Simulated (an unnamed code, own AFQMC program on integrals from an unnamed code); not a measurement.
# WS (singlet): AFQMC on the coupled-cluster ladder, def2-SVP

Aim: compute WS (singlet) with auxiliary-field quantum Monte Carlo on the same integrals as coupled cluster, and set the energies side by side.

Method: def2-SVP, frozen cores; program: unnamed code, Gaussian basis, and an in-house AFQMC program on its integrals; all values are calculated.

The runs, in order: PBE (unrestricted); r2SCAN (unrestricted); PBE0 (unrestricted); B3LYP (unrestricted); wB97M-V (unrestricted); B2PLYP (unrestricted); CCSD(T) on RHF; CCSDT(Q) on RHF; CCSD(T) on RHF; CCSD(T) on RHF; Free-projection AFQMC, CISD trial on RHF; Free-projection AFQMC, CISD trial on RHF; Phaseless AFQMC, single-determinant trial on RHF; UHF; Phaseless AFQMC, CISD trial on UHF; Phaseless AFQMC, single-determinant trial on UHF; Free-projection AFQMC, CISD trial on UHF; Free-projection AFQMC, CISD trial on UHF; Phaseless AFQMC, CISD trial on UHF; Phaseless AFQMC, single-determinant trial on UHF.

14 further runs of the same task are left out: 1 for a known fault of the program, 5 that didn't finish, 8 set aside as unsound or not needed.

### 1 The system

The geometry is a PBE0/def2-TZVP stationary point (not a proven minimum). No spin-orbit coupling is included. Elements past krypton take def2 core potentials.

2 atoms, charge 0, spin multiplicity 1.

Atoms are counted from 1 here; the program's logs count them from 0.

Bond lengths: W1–S2 2.049 Å.

### 2 PBE (unrestricted)

Input file in.yaml:

```yaml
crystal:
  periodic: [false, false, false]
  atoms:
    - {symbol: W, position_ang: [0.000000, 0.000000, 0.000000]}
    - {symbol: S, position_ang: [0.000000, 0.000000, 2.048814]}
basis:
  gaussian: {orbitals: def2-SVP}
magnetization: {spin_polarized: true, initial_magnetization: 0}
hamiltonian: {xc: {name: PBE}}
output: {orbitals: {seedname: orbitals}}
```

Launch:

```console
> dft run in.yaml --threads 1 --pin off --events-out ev --progress --plain --max-ram 1843MiB
```

What it wrote:

```text
Functional definition: PBE
  name "PBE"
  cite "Perdew, Burke & Ernzerhof, Phys. Rev. Lett. 77, 3865 (1996) doi:10.1103/PhysRevLett.77.3865"
  parent pbe
  parameter kappa = 0.804
  parameter beta = 0.06672455060314922
  exchange = pbe_x(kappa = kappa, mu = beta*pi^2/3)
  correlation = pbe_c(beta = beta)
512 factors; their error is unknown
mean field evaluation 1: about -12649.0280 eV, gradient 1.8e1 eV
mean field evaluation 2: about -12634.0903 eV, gradient 4.5e1 eV
mean field evaluation 4: about -12650.8055 eV, gradient 2.7e0 eV
mean field evaluation 8: about -12650.8499 eV, gradient 3.5e-2 eV
mean field evaluation 16: about -12650.7907 eV, gradient 8.0e-5 eV
mean field evaluation 32: about -12650.8287 eV, gradient 9.9e-1 eV
mean field evaluation 64: about -12650.7907 eV, gradient 7.6e-5 eV
mean field evaluation 96: about -12650.8370 eV, gradient 6.0e-1 eV
mean field evaluation 128: about -12651.3813 eV, gradient 1.3e0 eV
mean field evaluation 160: about -12649.9141 eV, gradient 8.8e0 eV
mean field evaluation 192: about -12651.4214 eV, gradient 2.9e-2 eV
mean field -12651.42132545 eV, -464.9311582690 hartree, gradient 3.8e-6 eV, S^2 1.000367; 13 other end points of the search recorded, 0 dependent functions left out
reference -12651.42135600 eV, -464.9311593917 hartree; 15, 15 occupied and 35, 35 virtual orbitals, 512 factors
Total energy: -12651.42135600 eV, -464.9311593917 hartree
```

Wall time 20 s (1 thread of Arm Neoverse V1, shared host).

From the report: ⟨S²⟩ of the determinant 1.000 (pure singlet: 0.00). The determinant is far from a pure spin state, so its energy mixes those of several spin states (harmless only where they are near-degenerate, as at dissociation).

### 3 r2SCAN (unrestricted)

Changes to in.yaml since step 2:

```diff
@@ -8,3 +8,2 @@
 magnetization: {spin_polarized: true, initial_magnetization: 0}
-hamiltonian: {xc: {name: PBE}}
-output: {orbitals: {seedname: orbitals}}
+hamiltonian: {xc: {name: r2SCAN}}
```

Launched as before.

What it wrote (excerpt; [...] marks lines left out):

```text
Functional definition: r2SCAN
  name "r2SCAN"
  cite "Furness, Kaplan, Ning, Perdew & Sun, J. Phys. Chem. Lett. 11, 8208 (2020) doi:10.1021/acs.jpclett.0c02405"
  cite "Furness, Kaplan, Ning, Perdew & Sun, J. Phys. Chem. Lett. 11, 9248 (2020) doi:10.1021/acs.jpclett.0c03077"
  parent r2scan
[...]
512 factors; their error is unknown
[...]
mean field -12655.15444177 eV, -465.0683477633 hartree, gradient 1.7e-6 eV, S^2 1.001197; 24 other end points of the search recorded, 0 dependent functions left out
reference -12655.15445813 eV, -465.0683483645 hartree; 15, 15 occupied and 35, 35 virtual orbitals, 512 factors
Total energy: -12655.15445813 eV, -465.0683483645 hartree
```

Run time: 85 s. Hardware: 1 thread of Arm Neoverse V1, shared host.

From the report: ⟨S²⟩ of the determinant 1.001 (pure singlet: 0.00). The determinant is far from a pure spin state, so its energy mixes those of several spin states (harmless only where they are near-degenerate, as at dissociation).

### 4 PBE0 (unrestricted)

Changes to in.yaml since step 3:

```diff
@@ -8,2 +8,3 @@
 magnetization: {spin_polarized: true, initial_magnetization: 0}
-hamiltonian: {xc: {name: r2SCAN}}
+hamiltonian: {xc: {name: PBE0}}
+output: {orbitals: {seedname: orbitals}}
```

The command is unchanged.

What it wrote (excerpt; [...] marks lines left out):

```text
Functional definition: PBE0
  name "PBE0"
  cite "Adamo & Barone, J. Chem. Phys. 110, 6158 (1999) doi:10.1063/1.478522"
  cite "Perdew, Burke & Ernzerhof, Phys. Rev. Lett. 77, 3865 (1996) doi:10.1103/PhysRevLett.77.3865"
  parent pbe
[...]
477 factors; integrals over basis functions are off by at most 1.1e-3 eV
[...]
mean field -12650.67837180 eV, -464.9038552258 hartree, gradient 6.4e-6 eV, S^2 1.000824; 8 other end points of the search recorded, 0 dependent functions left out
reference -12650.67839467 eV, -464.9038560664 hartree; 15, 15 occupied and 35, 35 virtual orbitals, 477 factors
Total energy: -12650.67839467 eV, -464.9038560664 hartree
```

It took 9.5 s on 1 thread of Arm Neoverse V1, shared host.

From the report: ⟨S²⟩ of the determinant 1.001 (pure singlet: 0.00). The determinant is far from a pure spin state, so its energy mixes those of several spin states (harmless only where they are near-degenerate, as at dissociation).

### 5 B3LYP (unrestricted)

Changes to in.yaml since step 4:

```diff
@@ -8,3 +8,2 @@
 magnetization: {spin_polarized: true, initial_magnetization: 0}
-hamiltonian: {xc: {name: PBE0}}
-output: {orbitals: {seedname: orbitals}}
+hamiltonian: {xc: {name: B3LYP}}
```

Same command.

What it wrote (excerpt; [...] marks lines left out):

```text
Functional definition: B3LYP
  name "B3LYP"
  cite "Stephens, Devlin, Chabalowski & Frisch, J. Phys. Chem. 98, 11623 (1994) doi:10.1021/j100096a001"
  cite "Becke, Phys. Rev. A 38, 3098 (1988) doi:10.1103/PhysRevA.38.3098"
  cite "Lee, Yang & Parr, Phys. Rev. B 37, 785 (1988) doi:10.1103/PhysRevB.37.785"
  cite "Vosko, Wilk & Nusair, Can. J. Phys. 58, 1200 (1980) doi:10.1139/p80-159"
[...]
477 factors; integrals over basis functions are off by at most 1.1e-3 eV
[...]
mean field -12656.05021661 eV, -465.1012668814 hartree, gradient 1.8e-5 eV, S^2 1.000625; 10 other end points of the search recorded, 0 dependent functions left out
reference -12656.05039310 eV, -465.1012733675 hartree; 15, 15 occupied and 35, 35 virtual orbitals, 477 factors
Total energy: -12656.05039310 eV, -465.1012733675 hartree
```

Wall time 8.5 s (1 thread of Arm Neoverse V1, shared host).

From the report: ⟨S²⟩ of the determinant 1.001 (pure singlet: 0.00). The determinant is far from a pure spin state, so its energy mixes those of several spin states (harmless only where they are near-degenerate, as at dissociation).

### 6 wB97M-V (unrestricted)

Changes to in.yaml since step 5:

```diff
@@ -8,2 +8,3 @@
 magnetization: {spin_polarized: true, initial_magnetization: 0}
-hamiltonian: {xc: {name: B3LYP}}
+hamiltonian: {xc: {name: wB97M-V}}
+output: {orbitals: {seedname: orbitals}}
```

Launched as before.

What it wrote (excerpt; [...] marks lines left out):

```text
Functional definition: wB97M-V
  name "wB97M-V"
  cite "Mardirossian & Head-Gordon, J. Chem. Phys. 144, 214110 (2016) doi:10.1063/1.4952647"
  cite "Becke, J. Chem. Phys. 107, 8554 (1997) doi:10.1063/1.475007"
  cite "Vydrov & Van Voorhis, J. Chem. Phys. 133, 244103 (2010) doi:10.1063/1.3521275"
  # Of w^i u^j: cxij and so on, Table III.
[...]
  gx(w, u) = 1 - cx + cx01*u + cx10*w
  gss(w, u) = css00 + css04*u^4 + css10*w + css20*w^2 + css43*w^4*u^3
  gos(w, u) = cos00 + cos10*w + (cos20 + cos21*u)*w^2 + (cos60 + cos61*u)*w^6
[...]
      + integral(e_c_pw_mod_opposite_spin*gos(b97_w_opposite, b97_u_opposite)) + vv10(b, c)
477 factors; integrals over basis functions are off by at most 1.1e-3 eV
126 factors; integrals over basis functions are off by at most 8.1e-4 eV
[...]
mean field -12651.55047972 eV, -464.9359046008 hartree, gradient 1.5e-5 eV, S^2 1.000566; 8 other end points of the search recorded, 0 dependent functions left out
reference -12651.55051606 eV, -464.9359059362 hartree; 15, 15 occupied and 35, 35 virtual orbitals, 477 factors
Total energy: -12651.55051606 eV, -464.9359059362 hartree
```

Wall time 46 s (1 thread of Arm Neoverse V1, shared host); peak memory 0.26 GiB.

From the report: ⟨S²⟩ of the determinant 1.001 (pure singlet: 0.00). The determinant is far from a pure spin state, so its energy mixes those of several spin states (harmless only where they are near-degenerate, as at dissociation).

### 7 B2PLYP (unrestricted)

Changes to in.yaml since step 6:

```diff
@@ -8,3 +8,3 @@
 magnetization: {spin_polarized: true, initial_magnetization: 0}
-hamiltonian: {xc: {name: wB97M-V}}
-output: {orbitals: {seedname: orbitals}}
+hamiltonian: {xc: {name: B2PLYP}}
+correlation: {electrons: outside_noble_gas}
```

The command is unchanged.

What it wrote (excerpt; [...] marks lines left out):

```text
Functional definition: B2PLYP
  name "B2PLYP"
  cite "Grimme, J. Chem. Phys. 124, 034108 (2006) doi:10.1063/1.2148954"
  cite "Becke, Phys. Rev. A 38, 3098 (1988) doi:10.1103/PhysRevA.38.3098"
  cite "Lee, Yang & Parr, Phys. Rev. B 37, 785 (1988) doi:10.1103/PhysRevB.37.785"
[...]
477 factors; integrals over basis functions are off by at most 1.1e-3 eV
[...]
mean field -12642.91530958 eV, -464.6185679511 hartree, gradient 2.7e-6 eV, S^2 1.001518; 11 other end points of the search recorded, 0 dependent functions left out
9 core orbitals not correlated: weight in the atoms' cores, before any rotation towards them, 0.997 or more for the frozen orbitals, at most 0.002 for the correlated occupied ones
reference -12642.91542056 eV, -464.6185720296 hartree; 6, 6 occupied and 35, 35 virtual orbitals, 477 factors
second order -10.12647370 eV of doubles, -0.00000000 eV of singles
Total energy: -12645.64956846 eV, -464.7190501116 hartree
```

Run time: 15 s. Hardware: 1 thread of Arm Neoverse V1, shared host.

From the report: ⟨S²⟩ of the determinant 1.002 (pure singlet: 0.00). The determinant is far from a pure spin state, so its energy mixes those of several spin states (harmless only where they are near-degenerate, as at dissociation).

### 8 CCSD(T) on RHF

Input file in.yaml:

```yaml
crystal:
  periodic: [false, false, false]
  atoms:
    - {symbol: W, position_ang: [0.000000, 0.000000, 0.000000]}
    - {symbol: S, position_ang: [0.000000, 0.000000, 2.048814]}
basis:
  gaussian: {orbitals: def2-SVP}
magnetization: {spin_polarized: false}
correlation: {method: ccsd_t, electrons: outside_noble_gas, hamiltonian_folder: ham}
```

Same command.

What it wrote (excerpt; [...] marks lines left out):

```text
Functional definition: HF
  name "HF"
  cite "Fock, Z. Phys. 61, 126 (1930) doi:10.1007/BF01340294"
  parent pbe
[...]
477 factors; integrals over basis functions are off by at most 1.1e-3 eV
[...]
mean field -12617.39018747 eV, -463.6805370153 hartree, gradient 9.9e-6 eV, S^2 0.000000; 7 other end points of the search recorded, 0 dependent functions left out; unrestricted orbitals would lower it
[...]
determinant -12617.39018747 eV, -463.6805370153 hartree, with singles and doubles -12625.17294457 eV, -463.9665480633 hartree
determinant -12614.97685744 eV, -463.5918487726 hartree, with singles and doubles -12622.82210117 eV, -463.8801561619 hartree
determinant -12614.35346047 eV, -463.5689393564 hartree, with singles and doubles -12622.51050266 eV, -463.8687051279 hartree
determinant -12614.22674770 eV, -463.5642827481 hartree, with singles and doubles -12621.75992946 eV, -463.8411220713 hartree
determinant -12610.97325783 eV, -463.4447192005 hartree, with singles and doubles -12617.66302360 eV, -463.6905635580 hartree
9 core orbitals not correlated: weight in the atoms' cores, before any rotation towards them, 0.996 or more for the frozen orbitals, at most 0.003 for the correlated occupied ones
reference -12617.39018747 eV, -463.6805370153 hartree; 6, 6 occupied and 35, 35 virtual orbitals, 477 factors
second order -7.57841367 eV of doubles, -0.00000000 eV of singles
cycle   1  -7.78497744 eV  change   -2.2e-3 eV  update   3.2e-3
[...]
cycle  12  -7.78821913 eV  change    4.3e-6 eV  update   8.4e-6
perturbative correction -0.56790120 eV, -0.0208699843 hartree
Total energy: -12625.74630780 eV, -463.9876187734 hartree
```

Run time: 4.1 s. Hardware: 1 thread of Arm Neoverse V1, shared host.

From the report: correlation -8.3561 eV; T1 0.045; largest double amplitude 0.12.

This run also writes the integrals to the folder ham.

### 9 CCSDT(Q) on RHF

Changes to in.yaml since step 8:

```diff
@@ -8,2 +8,2 @@
 magnetization: {spin_polarized: false}
-correlation: {method: ccsd_t, electrons: outside_noble_gas, hamiltonian_folder: ham}
+correlation: {method: ccsdt_q, electrons: outside_noble_gas}
```

Launched as before.

What it wrote (excerpt; [...] marks lines left out):

```text
Functional definition: HF
  name "HF"
  cite "Fock, Z. Phys. 61, 126 (1930) doi:10.1007/BF01340294"
  parent pbe
[...]
857 factors; integrals over basis functions are off by at most 1.5e-7 eV
[...]
mean field -12617.39025977 eV, -463.6805396721 hartree, gradient 9.1e-6 eV, S^2 0.000000; 7 other end points of the search recorded, 0 dependent functions left out; unrestricted orbitals would lower it
determinant -12617.39025977 eV, -463.6805396721 hartree, with singles and doubles -12625.17302496 eV, -463.9665510178 hartree
determinant -12614.97692622 eV, -463.5918513002 hartree, with singles and doubles -12622.82217342 eV, -463.8801588168 hartree
determinant -12614.35355266 eV, -463.5689427444 hartree, with singles and doubles -12622.51054557 eV, -463.8687067047 hartree
determinant -12614.22682260 eV, -463.5642855006 hartree, with singles and doubles -12621.76000985 eV, -463.8411250259 hartree
determinant -12610.97333815 eV, -463.4447221522 hartree, with singles and doubles -12617.66311316 eV, -463.6905668494 hartree
9 core orbitals not correlated: weight in the atoms' cores, before any rotation towards them, 0.996 or more for the frozen orbitals, at most 0.003 for the correlated occupied ones
reference -12617.39025977 eV, -463.6805396721 hartree; 6, 6 occupied and 35, 35 virtual orbitals, 857 factors
second order -7.57844814 eV of doubles, -0.00000000 eV of singles
cycle   1  -7.08621379 eV  change    4.9e-1 eV  update   2.2e-1
[...]
cycle  37  -8.39904991 eV  change   -3.0e-7 eV  update   8.6e-7
perturbative correction -0.03499724 eV, -0.0012861247 hartree
Total energy: -12625.82430692 eV, -463.9904851881 hartree
```

It took 19 s on 1 thread of Arm Neoverse V1, shared host.

From the report: correlation -8.4340 eV; T1 0.044; largest double amplitude 0.20.

### 10 CCSD(T) on RHF

Input file in.yaml:

```yaml
crystal:
  periodic: [false, false, false]
  atoms:
    - {symbol: W, position_ang: [0.000000, 0.000000, 0.000000]}
    - {symbol: S, position_ang: [0.000000, 0.000000, 2.048814]}
basis:
  gaussian: {orbitals: def2-TZVPP}
magnetization: {spin_polarized: false}
correlation: {method: ccsd_t, electrons: outside_noble_gas}
```

Launched as before.

What it wrote (excerpt; [...] marks lines left out):

```text
Functional definition: HF
  name "HF"
  cite "Fock, Z. Phys. 61, 126 (1930) doi:10.1007/BF01340294"
  parent pbe
[...]
613 factors; integrals over basis functions are off by at most 8.4e-4 eV
[...]
mean field -12621.51958553 eV, -463.8322895951 hartree, gradient 2.5e-6 eV, S^2 0.000000; 6 other end points of the search recorded, 0 dependent functions left out; unrestricted orbitals would lower it
[...]
determinant -12621.51958553 eV, -463.8322895951 hartree, with singles and doubles -12631.37075829 eV, -464.1943135166 hartree
determinant -12619.24142245 eV, -463.7485686458 hartree, with singles and doubles -12629.23682448 eV, -464.1158928954 hartree
determinant -12618.51595256 eV, -463.7219081193 hartree, with singles and doubles -12628.96999863 eV, -464.1060872262 hartree
determinant -12618.46127443 eV, -463.7198987349 hartree, with singles and doubles -12628.14629750 eV, -464.0758167680 hartree
determinant -12615.49675356 eV, -463.6109546026 hartree, with singles and doubles -12624.58271185 eV, -463.9448574111 hartree
9 core orbitals not correlated: weight in the atoms' cores, before any rotation towards them, 0.996 or more for the frozen orbitals, at most 0.002 for the correlated occupied ones
reference -12621.51958553 eV, -463.8322895951 hartree; 6, 6 occupied and 83, 83 virtual orbitals, 613 factors
second order -9.63562175 eV of doubles, -0.00000000 eV of singles
cycle   1  -9.72476104 eV  change   -3.9e-1 eV  update   2.5e-2
[...]
cycle  14  -9.76457320 eV  change   -2.2e-6 eV  update   1.2e-5
perturbative correction -0.84178218 eV, -0.0309349246 hartree
Total energy: -12632.12594092 eV, -464.2220659662 hartree
```

It took 15 s on 1 thread of Arm Neoverse V1, shared host.

From the report: correlation -10.6064 eV; T1 0.043; largest double amplitude 0.10.

### 11 CCSD(T) on RHF

Changes to in.yaml since step 10:

```diff
@@ -6,3 +6,3 @@
 basis:
-  gaussian: {orbitals: def2-TZVPP}
+  gaussian: {orbitals: "def2-QZVPP.json"}
 magnetization: {spin_polarized: false}
```

The command is unchanged.

What it wrote (excerpt; [...] marks lines left out):

```text
Functional definition: HF
  name "HF"
  cite "Fock, Z. Phys. 61, 126 (1930) doi:10.1007/BF01340294"
  parent pbe
[...]
921 factors; integrals over basis functions are off by at most 7.9e-4 eV
[...]
mean field -12621.85748245 eV, -463.8447070778 hartree, gradient 7.2e-6 eV, S^2 0.000000; 7 other end points of the search recorded, 0 dependent functions left out; unrestricted orbitals would lower it
[...]
determinant -12621.85748245 eV, -463.8447070778 hartree, with singles and doubles -12632.35383610 eV, -464.2304409596 hartree
determinant -12619.60432422 eV, -463.7619050399 hartree, with singles and doubles -12630.24121077 eV, -464.1528034107 hartree
determinant -12618.86432579 eV, -463.7347105994 hartree, with singles and doubles -12629.95129064 eV, -464.1421490424 hartree
determinant -12618.82923000 eV, -463.7334208528 hartree, with singles and doubles -12629.16814288 eV, -464.1133688933 hartree
determinant -12615.89077843 eV, -463.6254347494 hartree, with singles and doubles -12625.68948750 eV, -463.9855306659 hartree
unrestricted determinant -12622.86099349 eV, -463.8815854284 hartree, S^2 1.6553
9 core orbitals not correlated: weight in the atoms' cores, before any rotation towards them, 0.996 or more for the frozen orbitals, at most 0.002 for the correlated occupied ones
reference -12621.85748245 eV, -463.8447070778 hartree; 6, 6 occupied and 136, 136 virtual orbitals, 921 factors
second order -10.30073844 eV of doubles, -0.00000000 eV of singles
cycle   1  -10.26748793 eV  change   -5.5e-1 eV  update   2.7e-2
[...]
cycle  14  -10.31074305 eV  change    3.3e-6 eV  update   8.8e-6
perturbative correction -0.91632926 eV, -0.0336744794 hartree
Total energy: -12633.08455477 eV, -464.2572943754 hartree
```

Run time: 55 s. Hardware: 1 thread of Arm Neoverse V1, shared host; peak memory 0.58 GiB.

From the report: correlation -11.2271 eV; T1 0.042; largest double amplitude 0.10.

### 12 Free-projection AFQMC, CISD trial on RHF

It reads the integrals that the CCSD(T) run on this determinant wrote.

Launch:

```console
> afqmc ham --method free --trial cisd --walkers 60 --time-step 0.03 --max-blocks 80 --target-error 0.00042 --factor-cut 1e-05 --seed 6676 --times 0,0.21,0.42,0.81,1.2,1.8,2.4,3 --taylor-order 8
```

What it wrote:

```text
orbitals 41  electrons 6 6  factors 329 of 477
reference energy -463.68053702 Eh
CCSD correlation -0.28621186 Eh in 18 cycles, weight of the determinant in the CISD state 0.7975
repeat  energy at the last time / Eh  error
    10  -463.982548  0.002743
    20  -463.985448  0.004188
    30  -463.987130  0.003266
    40  -463.987728  0.002729
    50  -463.988623  0.002307
    60  -463.989297  0.002131
    70  -463.988935  0.001932
    80  -463.989132  0.001751
time / (1/Eh)  energy / Eh  error  mean overlap
  0.00  -463.966849  0.000690  1.2555
  0.21  -463.974779  0.000643  1.2522
  0.42  -463.978831  0.000725  1.2525
  0.81  -463.983390  0.000818  1.2505
  1.20  -463.985327  0.000906  1.2689
  1.80  -463.987385  0.001211  1.2709
  2.40  -463.986778  0.001317  1.3279
  3.00  -463.989132  0.001751  1.3273
energy -463.989132 +/- 0.001751 Eh
```

Energy -12625.7875 ± 0.0477 eV. The run doesn't count as converged. Caveats: remainder of the start not in the error; error above the target.

### 13 Free-projection AFQMC, CISD trial on RHF (settings varied)

It reads the integrals that the CCSD(T) run on this determinant wrote.

Launch:

```console
> afqmc ham --method free --trial cisd --walkers 200 --time-step 0.05 --max-blocks 30 --target-error 0.00084 --factor-cut 0.001 --seed 9135 --times 0.0,0.5,1.0,2.0,3.0,4.0 --taylor-order 4
```

What it wrote:

```text
orbitals 41  electrons 6 6  factors 230 of 477
reference energy -463.68053702 Eh
CCSD correlation -0.28619656 Eh in 18 cycles, weight of the determinant in the CISD state 0.7975
repeat  energy at the last time / Eh  error
    10  -463.981052  0.003103
    20  -463.985954  0.003086
    30  -463.986251  0.002302
time / (1/Eh)  energy / Eh  error  mean overlap
  0.00  -463.965381  0.000935  1.2516
  0.50  -463.978609  0.000737  1.2591
  1.00  -463.983017  0.000740  1.2678
  2.00  -463.986347  0.001173  1.2877
  3.00  -463.986728  0.001686  1.3374
  4.00  -463.986251  0.002302  1.3806
energy -463.986251 +/- 0.002302 Eh
```

Energy -12625.7091 ± 0.0626 eV. Caveats: remainder of the start not in the error; error above the target.

(Continued in part 2 of 2.)
